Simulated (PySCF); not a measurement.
# From one method to the next for LiSb (triplet), part 2 of 2

PySCF 2.14.0; each run moves one setting of the base script, with the edits that it forces.

## 6. M06l (UKS)

Variant 4 changes functional: none (Hartree–Fock) → m06l; SCF type: UHF → UKS; step after the SCF: mp2 → analyze.

File input.py:

```python
from pyscf import gto, dft

mol = gto.M(
    atom='Li 0 0 0; Sb 0 0 2.517',
    basis='def2-svpd',
    ecp={'Sb': 'def2-svpd'},
    charge=0,
    spin=2,
    symmetry=True,
    verbose=4,
)
mf = dft.UKS(mol, xc='m06l')
mf.kernel()
mf.mulliken_pop()
mf.dip_moment()
print('orbital energies (hartree):', [e[max(0, n-3):n+3].round(4) for e, n in zip(mf.mo_energy, mol.nelec)])
```

Command:

```
$ OMP_NUM_THREADS=1 python input.py
```

Standard output:

```text
[lines on the frontier levels of each cycle are left out]
PySCF version 2.14.0

[INPUT] verbose = 4
[INPUT] num. atoms = 2
[INPUT] num. electrons = 26
[INPUT] charge = 0
[INPUT] spin (= nelec alpha-beta = 2S) = 2
[INPUT] symmetry True subgroup None
[INPUT] Mole.unit = angstrom
[INPUT] Symbol           X                Y                Z      unit          X                Y                Z       unit  Magmom
[INPUT]  1 Li     0.000000000000   0.000000000000   0.000000000000 AA    0.000000000000   0.000000000000   0.000000000000 Bohr   0.0
[INPUT]  2 Sb     0.000000000000   0.000000000000   2.517000000000 AA    0.000000000000   0.000000000000   4.756440655530 Bohr   0.0

nuclear repulsion = 14.5066458297497
point group symmetry = Coov
symmetry origin: [0.         0.         4.49219395]
symmetry axis x: [1. 0. 0.]
symmetry axis y: [0. 1. 0.]
symmetry axis z: [0. 0. 1.]
num. orbitals of irrep A1 = 18
num. orbitals of irrep E1x = 10
num. orbitals of irrep E1y = 10
num. orbitals of irrep E2x = 3
num. orbitals of irrep E2y = 3
number of shells = 18
number of NR pGTOs = 86
number of NR cGTOs = 44
basis = def2-svpd
ecp = {'Sb': 'def2-svpd'}

******** <class 'pyscf.dft.uks_symm.SymAdaptedUKS'> ********
method = SymAdaptedUKS
initial guess = minao
damping factor = 0
level_shift factor = 0
DIIS = <class 'pyscf.scf.diis.CDIIS'>
diis_start_cycle = 1
diis_space = 8
diis_damp = 0
SCF conv_tol = 1e-09
SCF conv_tol_grad = None
SCF max_cycles = 50
direct_scf = True
direct_scf_tol = 1e-13
number electrons alpha = 14  beta = 12
XC library pyscf.dft.libxc version 7.0.0
    S. Lehtola, C. Steigemann, M. J.T. Oliveira, and M. A.L. Marques.,  SoftwareX 7, 1–5 (2018)
XC functionals = m06l
    Y. Zhao and D. G. Truhlar.,  J. Chem. Phys. 125, 194101 (2006)
    Y. Zhao and D. G. Truhlar.,  J. Chem. Phys. 125, 194101 (2006)
    Y. Zhao and D. G. Truhlar.,  Theor. Chem. Acc. 120, 215 (2008)
radial grids:
    Treutler-Ahlrichs [JCP 102, 346 (1995); DOI:10.1063/1.469408] (M4) radial grids

becke partition: Becke, JCP 88, 2547 (1988); DOI:10.1063/1.454033
pruning grids: <function nwchem_prune>
grids dens level: 3
symmetrized grids: True
atomic radii adjust function: <function treutler_atomic_radii_adjust>
small_rho_cutoff = 0
Freeze 0 electrons in irreps []
    26 free electrons in irreps A1 E1x E1y E2x E2y
Set gradient conv threshold to 3.16228e-05
tot grids = 35680
init E= -222.770306354593

cycle= 1 E= -246.936841708295  delta_E= -24.2  |g|= 1.39  |ddm|= 7.73
cycle= 2 E= -245.475394384326  delta_E= 1.46  |g|= 1.68  |ddm|=  5.9
cycle= 3 E= -247.792712884147  delta_E= -2.32  |g|= 0.282  |ddm|= 2.62
cycle= 4 E= -247.860183872722  delta_E= -0.0675  |g|= 0.194  |ddm|= 1.27
cycle= 5 E= -247.905316910116  delta_E= -0.0451  |g|= 0.0272  |ddm|= 0.468
cycle= 6 E= -247.906058859111  delta_E= -0.000742  |g|= 0.00861  |ddm|= 0.209
cycle= 7 E= -247.906156870239  delta_E= -9.8e-05  |g|= 0.00224  |ddm|= 0.0438
cycle= 8 E= -247.906165783654  delta_E= -8.91e-06  |g|= 0.00128  |ddm|= 0.0276
cycle= 9 E= -247.906171232472  delta_E= -5.45e-06  |g|= 0.000601  |ddm|= 0.0113
cycle= 10 E= -247.906173630814  delta_E= -2.4e-06  |g|= 0.000292  |ddm|= 0.0131
cycle= 11 E= -247.906174798979  delta_E= -1.17e-06  |g|= 0.000205  |ddm|= 0.00892
cycle= 12 E= -247.906175394385  delta_E= -5.95e-07  |g|= 7.53e-05  |ddm|= 0.0128
cycle= 13 E= -247.906175401003  delta_E= -6.62e-09  |g|= 3.24e-05  |ddm|= 0.00132
cycle= 14 E= -247.906175405361  delta_E= -4.36e-09  |g|= 2.18e-05  |ddm|= 0.00109
cycle= 15 E= -247.906175405393  delta_E= -3.17e-11  |g|= 2.24e-05  |ddm|= 8.73e-05
Extra cycle  E= -247.906175405406  delta_E= -1.38e-11  |g|= 2.14e-05  |ddm|= 1.57e-05
converged SCF energy = -247.906175405406  <S^2> = 2.006848  2S+1 = 3.0045618
 ** Mulliken pop       alpha | beta **
pop of  0 Li 1s        0.99700 | 0.99728
pop of  0 Li 2s        0.11388 | 0.22832
pop of  0 Li 3s        0.00623 | -0.00029
pop of  0 Li 2px       0.00626 | 0.00001
pop of  0 Li 2py       0.00626 | 0.00001
pop of  0 Li 2pz       0.03042 | 0.03004
pop of  0 Li 3px       0.03127 | 0.00003
pop of  0 Li 3py       0.03127 | 0.00003
pop of  0 Li 3pz       0.02400 | 0.04283
pop of  0 Li 4px       0.01417 | -0.00000
pop of  0 Li 4py       0.01417 | -0.00000
pop of  0 Li 4pz      -0.00477 | -0.01361
pop of  1 Sb 4s        1.05659 | 1.05671
pop of  1 Sb 5s       -0.03924 | -0.03936
pop of  1 Sb 6s        0.63729 | 0.64932
pop of  1 Sb 7s        0.32206 | 0.23865
pop of  1 Sb 8s        0.02826 | 0.08268
pop of  1 Sb 4px       0.48600 | 0.50692
pop of  1 Sb 4py       0.48600 | 0.50692
pop of  1 Sb 4pz       0.48796 | 0.48974
pop of  1 Sb 5px       0.51962 | 0.49384
pop of  1 Sb 5py       0.51962 | 0.49384
pop of  1 Sb 5pz       0.51744 | 0.51549
pop of  1 Sb 6px       0.41234 | -0.00099
pop of  1 Sb 6py       0.41234 | -0.00099
pop of  1 Sb 6pz       0.37564 | 0.34689
pop of  1 Sb 7px       0.52418 | 0.00025
pop of  1 Sb 7py       0.52418 | 0.00025
pop of  1 Sb 7pz       0.43947 | 0.37193
pop of  1 Sb 4dxy      0.97519 | 0.97982
pop of  1 Sb 4dyz      0.97582 | 0.97854
pop of  1 Sb 4dz^2     0.97580 | 0.97789
pop of  1 Sb 4dxz      0.97582 | 0.97854
pop of  1 Sb 4dx2-y2    0.97519 | 0.97982
pop of  1 Sb 5dxy      0.02521 | 0.02037
pop of  1 Sb 5dyz      0.02639 | 0.02166
pop of  1 Sb 5dz^2     0.02960 | 0.02679
pop of  1 Sb 5dxz      0.02639 | 0.02166
pop of  1 Sb 5dx2-y2    0.02521 | 0.02037
pop of  1 Sb 6dxy     -0.00039 | -0.00019
pop of  1 Sb 6dyz      0.00395 | -0.00024
pop of  1 Sb 6dz^2     0.00236 | -0.00130
pop of  1 Sb 6dxz      0.00395 | -0.00024
pop of  1 Sb 6dx2-y2   -0.00039 | -0.00019
In total            14.00000 | 12.00000
 ** Mulliken atomic charges   ( Nelec_alpha | Nelec_beta ) **
charge of  0Li =      0.44520  (     1.27018      1.28462 )
charge of  1Sb =     -0.44520  (    12.72982     10.71538 )
Dipole moment(X, Y, Z, Debye):  0.00000,  0.00000, -6.35709
orbital energies (hartree): [array([-0.1595, -0.1549, -0.1549, -0.0661,  0.0012,  0.0012]), array([-1.1848, -0.3945, -0.138 , -0.1118, -0.1118, -0.05  ])]
```

Run time: 4.7 s. Hardware: 1 thread of Arm Neoverse V2, shared host; peak memory 0.19 GiB.

Outcome: E(SCF) = -247.906175 Eh, 15 cycles, ⟨S²⟩ = 2.007, μ = 6.36 D.

## 7. Population analysis

Variant 5 changes step after the SCF: mp2 → analyze.

File input.py:

```python
from pyscf import gto, scf

mol = gto.M(
    atom='Li 0 0 0; Sb 0 0 2.517',
    basis='def2-svpd',
    ecp={'Sb': 'def2-svpd'},
    charge=0,
    spin=2,
    symmetry=True,
    verbose=4,
)
mf = scf.UHF(mol)
mf.kernel()
mf.mulliken_pop()
mf.dip_moment()
print('orbital energies (hartree):', [e[max(0, n-3):n+3].round(4) for e, n in zip(mf.mo_energy, mol.nelec)])
```

Command:

```
$ OMP_NUM_THREADS=1 python input.py
```

Standard output:

```text
[lines on the frontier levels of each cycle are left out]
PySCF version 2.14.0

[INPUT] verbose = 4
[INPUT] num. atoms = 2
[INPUT] num. electrons = 26
[INPUT] charge = 0
[INPUT] spin (= nelec alpha-beta = 2S) = 2
[INPUT] symmetry True subgroup None
[INPUT] Mole.unit = angstrom
[INPUT] Symbol           X                Y                Z      unit          X                Y                Z       unit  Magmom
[INPUT]  1 Li     0.000000000000   0.000000000000   0.000000000000 AA    0.000000000000   0.000000000000   0.000000000000 Bohr   0.0
[INPUT]  2 Sb     0.000000000000   0.000000000000   2.517000000000 AA    0.000000000000   0.000000000000   4.756440655530 Bohr   0.0

nuclear repulsion = 14.5066458297497
point group symmetry = Coov
symmetry origin: [0.         0.         4.49219395]
symmetry axis x: [1. 0. 0.]
symmetry axis y: [0. 1. 0.]
symmetry axis z: [0. 0. 1.]
num. orbitals of irrep A1 = 18
num. orbitals of irrep E1x = 10
num. orbitals of irrep E1y = 10
num. orbitals of irrep E2x = 3
num. orbitals of irrep E2y = 3
number of shells = 18
number of NR pGTOs = 86
number of NR cGTOs = 44
basis = def2-svpd
ecp = {'Sb': 'def2-svpd'}

******** <class 'pyscf.scf.uhf_symm.SymAdaptedUHF'> ********
method = SymAdaptedUHF
initial guess = minao
damping factor = 0
level_shift factor = 0
DIIS = <class 'pyscf.scf.diis.CDIIS'>
diis_start_cycle = 1
diis_space = 8
diis_damp = 0
SCF conv_tol = 1e-09
SCF conv_tol_grad = None
SCF max_cycles = 50
direct_scf = True
direct_scf_tol = 1e-13
number electrons alpha = 14  beta = 12
Freeze 0 electrons in irreps []
    26 free electrons in irreps A1 E1x E1y E2x E2y
Set gradient conv threshold to 3.16228e-05
init E= -220.630667131514

cycle= 1 E= -246.098051529556  delta_E= -25.5  |g|= 1.14  |ddm|= 6.76
cycle= 2 E= -246.632444057323  delta_E= -0.534  |g|= 0.457  |ddm|= 3.56
cycle= 3 E= -246.717005029716  delta_E= -0.0846  |g|= 0.0385  |ddm|= 0.707
cycle= 4 E= -246.719482964632  delta_E= -0.00248  |g|= 0.012  |ddm|= 0.129
cycle= 5 E= -246.720059639845  delta_E= -0.000577  |g|= 0.00487  |ddm|= 0.0611
cycle= 6 E= -246.720201683941  delta_E= -0.000142  |g|= 0.00279  |ddm|= 0.0276
cycle= 7 E= -246.720272721003  delta_E= -7.1e-05  |g|= 0.00151  |ddm|= 0.0295
cycle= 8 E= -246.72029509876  delta_E= -2.24e-05  |g|= 0.000724  |ddm|= 0.0208
cycle= 9 E= -246.720300098027  delta_E= -5e-06  |g|= 0.000193  |ddm|= 0.0114
cycle= 10 E= -246.720300317001  delta_E= -2.19e-07  |g|= 4.87e-05  |ddm|= 0.00203
cycle= 11 E= -246.720300325452  delta_E= -8.45e-09  |g|= 1.87e-05  |ddm|= 0.000339
cycle= 12 E= -246.720300326801  delta_E= -1.35e-09  |g|= 3.97e-06  |ddm|= 0.000131
cycle= 13 E= -246.720300326846  delta_E= -4.51e-11  |g|= 1.45e-06  |ddm|= 2.01e-05
Extra cycle  E= -246.720300326853  delta_E= -6.42e-12  |g|= 7.81e-07  |ddm|= 5.31e-06
converged SCF energy = -246.720300326853  <S^2> = 2.0137656  2S+1 = 3.0091631
 ** Mulliken pop       alpha | beta **
pop of  0 Li 1s        0.99692 | 0.99718
pop of  0 Li 2s        0.08734 | 0.19812
pop of  0 Li 3s        0.02214 | 0.00913
pop of  0 Li 2px       0.00483 | 0.00000
pop of  0 Li 2py       0.00483 | 0.00000
pop of  0 Li 2pz       0.02385 | 0.03011
pop of  0 Li 3px       0.01345 | 0.00004
pop of  0 Li 3py       0.01345 | 0.00004
pop of  0 Li 3pz       0.01538 | 0.03490
pop of  0 Li 4px       0.01724 | 0.00000
pop of  0 Li 4py       0.01724 | 0.00000
pop of  0 Li 4pz       0.00137 | -0.00431
pop of  1 Sb 4s        1.05349 | 1.05349
pop of  1 Sb 5s       -0.03901 | -0.03860
pop of  1 Sb 6s        0.55022 | 0.60182
pop of  1 Sb 7s        0.44021 | 0.31980
pop of  1 Sb 8s       -0.00396 | 0.04484
pop of  1 Sb 4px       0.48380 | 0.50509
pop of  1 Sb 4py       0.48380 | 0.50509
pop of  1 Sb 4pz       0.48568 | 0.48692
pop of  1 Sb 5px       0.52114 | 0.49404
pop of  1 Sb 5py       0.52114 | 0.49404
pop of  1 Sb 5pz       0.51897 | 0.51774
pop of  1 Sb 6px       0.41323 | 0.00082
pop of  1 Sb 6py       0.41323 | 0.00082
pop of  1 Sb 6pz       0.37812 | 0.36272
pop of  1 Sb 7px       0.54024 | 0.00004
pop of  1 Sb 7py       0.54024 | 0.00004
pop of  1 Sb 7pz       0.46052 | 0.37744
pop of  1 Sb 4dxy      0.97728 | 0.98440
pop of  1 Sb 4dyz      0.97817 | 0.98231
pop of  1 Sb 4dz^2     0.97825 | 0.98157
pop of  1 Sb 4dxz      0.97817 | 0.98231
pop of  1 Sb 4dx2-y2    0.97728 | 0.98440
pop of  1 Sb 5dxy      0.02291 | 0.01580
pop of  1 Sb 5dyz      0.02392 | 0.01783
pop of  1 Sb 5dz^2     0.02703 | 0.02606
pop of  1 Sb 5dxz      0.02392 | 0.01783
pop of  1 Sb 5dx2-y2    0.02291 | 0.01580
pop of  1 Sb 6dxy     -0.00019 | -0.00020
pop of  1 Sb 6dyz      0.00398 | -0.00018
pop of  1 Sb 6dz^2     0.00349 | 0.00107
pop of  1 Sb 6dxz      0.00398 | -0.00018
pop of  1 Sb 6dx2-y2   -0.00019 | -0.00020
In total            14.00000 | 12.00000
 ** Mulliken atomic charges   ( Nelec_alpha | Nelec_beta ) **
charge of  0Li =      0.51675  (     1.21804      1.26521 )
charge of  1Sb =     -0.51675  (    12.78196     10.73479 )
Dipole moment(X, Y, Z, Debye):  0.00000,  0.00000, -7.03380
orbital energies (hartree): [array([-0.2783, -0.2783, -0.2649, -0.0078,  0.0455,  0.0455]), array([-1.5419, -0.5142, -0.2315, -0.0068,  0.0227,  0.0227])]
```

Wall time 0.7 s (1 thread of Arm Neoverse V2, shared host).

Outcome: E(SCF) = -246.720300 Eh (no change), 13 cycles, ⟨S²⟩ = 2.014, μ = 7.03 D.

## 8. Bp86 (UKS)

Variant 6 changes functional: none (Hartree–Fock) → bp86; SCF type: UHF → UKS; step after the SCF: mp2 → analyze.

File input.py:

```python
from pyscf import gto, dft

mol = gto.M(
    atom='Li 0 0 0; Sb 0 0 2.517',
    basis='def2-svpd',
    ecp={'Sb': 'def2-svpd'},
    charge=0,
    spin=2,
    symmetry=True,
    verbose=4,
)
mf = dft.UKS(mol, xc='bp86')
mf.kernel()
mf.mulliken_pop()
mf.dip_moment()
print('orbital energies (hartree):', [e[max(0, n-3):n+3].round(4) for e, n in zip(mf.mo_energy, mol.nelec)])
```

Command:

```
$ OMP_NUM_THREADS=1 python input.py
```

Standard output:

```text
[lines on the frontier levels of each cycle are left out]
PySCF version 2.14.0

[INPUT] verbose = 4
[INPUT] num. atoms = 2
[INPUT] num. electrons = 26
[INPUT] charge = 0
[INPUT] spin (= nelec alpha-beta = 2S) = 2
[INPUT] symmetry True subgroup None
[INPUT] Mole.unit = angstrom
[INPUT] Symbol           X                Y                Z      unit          X                Y                Z       unit  Magmom
[INPUT]  1 Li     0.000000000000   0.000000000000   0.000000000000 AA    0.000000000000   0.000000000000   0.000000000000 Bohr   0.0
[INPUT]  2 Sb     0.000000000000   0.000000000000   2.517000000000 AA    0.000000000000   0.000000000000   4.756440655530 Bohr   0.0

nuclear repulsion = 14.5066458297497
point group symmetry = Coov
symmetry origin: [0.         0.         4.49219395]
symmetry axis x: [1. 0. 0.]
symmetry axis y: [0. 1. 0.]
symmetry axis z: [0. 0. 1.]
num. orbitals of irrep A1 = 18
num. orbitals of irrep E1x = 10
num. orbitals of irrep E1y = 10
num. orbitals of irrep E2x = 3
num. orbitals of irrep E2y = 3
number of shells = 18
number of NR pGTOs = 86
number of NR cGTOs = 44
basis = def2-svpd
ecp = {'Sb': 'def2-svpd'}

******** <class 'pyscf.dft.uks_symm.SymAdaptedUKS'> ********
method = SymAdaptedUKS
initial guess = minao
damping factor = 0
level_shift factor = 0
DIIS = <class 'pyscf.scf.diis.CDIIS'>
diis_start_cycle = 1
diis_space = 8
diis_damp = 0
SCF conv_tol = 1e-09
SCF conv_tol_grad = None
SCF max_cycles = 50
direct_scf = True
direct_scf_tol = 1e-13
number electrons alpha = 14  beta = 12
XC library pyscf.dft.libxc version 7.0.0
    S. Lehtola, C. Steigemann, M. J.T. Oliveira, and M. A.L. Marques.,  SoftwareX 7, 1–5 (2018)
XC functionals = bp86
    A. D. Becke.,  Phys. Rev. A 38, 3098 (1988)
    J. P. Perdew.,  Phys. Rev. B 33, 8822 (1986)
radial grids:
    Treutler-Ahlrichs [JCP 102, 346 (1995); DOI:10.1063/1.469408] (M4) radial grids

becke partition: Becke, JCP 88, 2547 (1988); DOI:10.1063/1.454033
pruning grids: <function nwchem_prune>
grids dens level: 3
symmetrized grids: True
atomic radii adjust function: <function treutler_atomic_radii_adjust>
small_rho_cutoff = 0
Freeze 0 electrons in irreps []
    26 free electrons in irreps A1 E1x E1y E2x E2y
Set gradient conv threshold to 3.16228e-05
tot grids = 35680
init E= -222.814539791739

cycle= 1 E= -246.763849956594  delta_E= -23.9  |g|=  1.7  |ddm|= 8.12
cycle= 2 E= -245.23429923208  delta_E= 1.53  |g|= 1.94  |ddm|= 6.39
cycle= 3 E= -247.73421083729  delta_E= -2.5  |g|= 0.318  |ddm|= 2.77
cycle= 4 E= -247.809213260626  delta_E= -0.075  |g|= 0.22  |ddm|= 1.47
cycle= 5 E= -247.863625063129  delta_E= -0.0544  |g|= 0.0275  |ddm|= 0.56
cycle= 6 E= -247.864448808001  delta_E= -0.000824  |g|= 0.00952  |ddm|= 0.125
cycle= 7 E= -247.864565375971  delta_E= -0.000117  |g|= 0.000654  |ddm|= 0.0233
cycle= 8 E= -247.864565910893  delta_E= -5.35e-07  |g|= 0.000192  |ddm|= 0.0027
cycle= 9 E= -247.864565974938  delta_E= -6.4e-08  |g|= 1.09e-05  |ddm|= 0.00101
cycle= 10 E= -247.864565975829  delta_E= -8.91e-10  |g|= 5.09e-06  |ddm|= 0.000137
Extra cycle  E= -247.864565975857  delta_E= -2.83e-11  |g|= 5.83e-06  |ddm|= 3.14e-05
converged SCF energy = -247.864565975857  <S^2> = 2.0037224  2S+1 = 3.0024806
 ** Mulliken pop       alpha | beta **
pop of  0 Li 1s        0.99420 | 0.99446
pop of  0 Li 2s        0.15873 | 0.24573
pop of  0 Li 3s        0.01017 | 0.00228
pop of  0 Li 2px       0.00819 | 0.00000
pop of  0 Li 2py       0.00819 | 0.00000
pop of  0 Li 2pz       0.02513 | 0.02778
pop of  0 Li 3px       0.02834 | 0.00005
pop of  0 Li 3py       0.02834 | 0.00005
pop of  0 Li 3pz       0.02659 | 0.04060
pop of  0 Li 4px       0.02418 | 0.00001
pop of  0 Li 4py       0.02418 | 0.00001
pop of  0 Li 4pz      -0.00486 | -0.00934
pop of  1 Sb 4s        1.05607 | 1.05620
pop of  1 Sb 5s       -0.03729 | -0.03688
pop of  1 Sb 6s        0.67706 | 0.70851
pop of  1 Sb 7s        0.27209 | 0.19442
pop of  1 Sb 8s        0.03166 | 0.06554
pop of  1 Sb 4px       0.48494 | 0.50593
pop of  1 Sb 4py       0.48494 | 0.50593
pop of  1 Sb 4pz       0.48706 | 0.48795
pop of  1 Sb 5px       0.52034 | 0.49401
pop of  1 Sb 5py       0.52034 | 0.49401
pop of  1 Sb 5pz       0.51779 | 0.51689
pop of  1 Sb 6px       0.42231 | -0.00002
pop of  1 Sb 6py       0.42231 | -0.00002
pop of  1 Sb 6pz       0.38332 | 0.37314
pop of  1 Sb 7px       0.50666 | 0.00009
pop of  1 Sb 7py       0.50666 | 0.00009
pop of  1 Sb 7pz       0.39538 | 0.32898
pop of  1 Sb 4dxy      0.97240 | 0.97636
pop of  1 Sb 4dyz      0.97293 | 0.97515
pop of  1 Sb 4dz^2     0.97273 | 0.97469
pop of  1 Sb 4dxz      0.97293 | 0.97515
pop of  1 Sb 4dx2-y2    0.97240 | 0.97636
pop of  1 Sb 5dxy      0.02825 | 0.02413
pop of  1 Sb 5dyz      0.02923 | 0.02540
pop of  1 Sb 5dz^2     0.03161 | 0.02944
pop of  1 Sb 5dxz      0.02923 | 0.02540
pop of  1 Sb 5dx2-y2    0.02825 | 0.02413
pop of  1 Sb 6dxy     -0.00065 | -0.00050
pop of  1 Sb 6dyz      0.00288 | -0.00062
pop of  1 Sb 6dz^2     0.00256 | -0.00037
pop of  1 Sb 6dxz      0.00288 | -0.00062
pop of  1 Sb 6dx2-y2   -0.00065 | -0.00050
In total            14.00000 | 12.00000
 ** Mulliken atomic charges   ( Nelec_alpha | Nelec_beta ) **
charge of  0Li =      0.36698  (     1.33139      1.30163 )
charge of  1Sb =     -0.36698  (    12.66861     10.69837 )
Dipole moment(X, Y, Z, Debye):  0.00000,  0.00000, -5.96584
orbital energies (hartree): [array([-0.1637, -0.1633, -0.1633, -0.0687, -0.0218, -0.0218]), array([-1.1497, -0.4054, -0.1464, -0.1136, -0.1136, -0.0662])]
```

Wall time 2 s (1 thread of Arm Neoverse V2, shared host).

Outcome: E(SCF) = -247.864566 Eh, 10 cycles, ⟨S²⟩ = 2.004, μ = 5.97 D.

## 9. All runs together

This closing draws on all 2 parts.

```csv
run,E(SCF) (hartree),from base (eV),cycles,"gap, α spin (eV)",SCF dipole (D),after the SCF
base,-246.720300,0,13,7.00,7.03,"MP2 correlation -2.429 eV, core frozen"
blyp (UKS),-247.692461,not comparable,10,2.18,5.60,n/a
TDHF,-246.720300,0.0000,13,7.00,7.03,lowest root found 0.94 eV
SCF alone,-246.720300,0.0000,13,7.00,7.03,n/a
m06l (UKS),-247.906175,not comparable,15,2.42,6.36,n/a
population analysis,-246.720300,0.0000,13,7.00,7.03,n/a
bp86 (UKS),-247.864566,not comparable,10,2.57,5.97,n/a
```

Wall time on 1 thread of Arm Neoverse V2, shared host, start-up included: base 0.89 s; blyp (UKS) 2 s; TDHF 4.8 s; SCF alone 0.69 s; m06l (UKS) 4.7 s; population analysis 0.7 s; bp86 (UKS) 2 s.

What this shows: Total energies of different functionals can't be compared with each other; differences within one functional can. The dearest run is “TDHF”, at 4.8 s against 0.89 s.
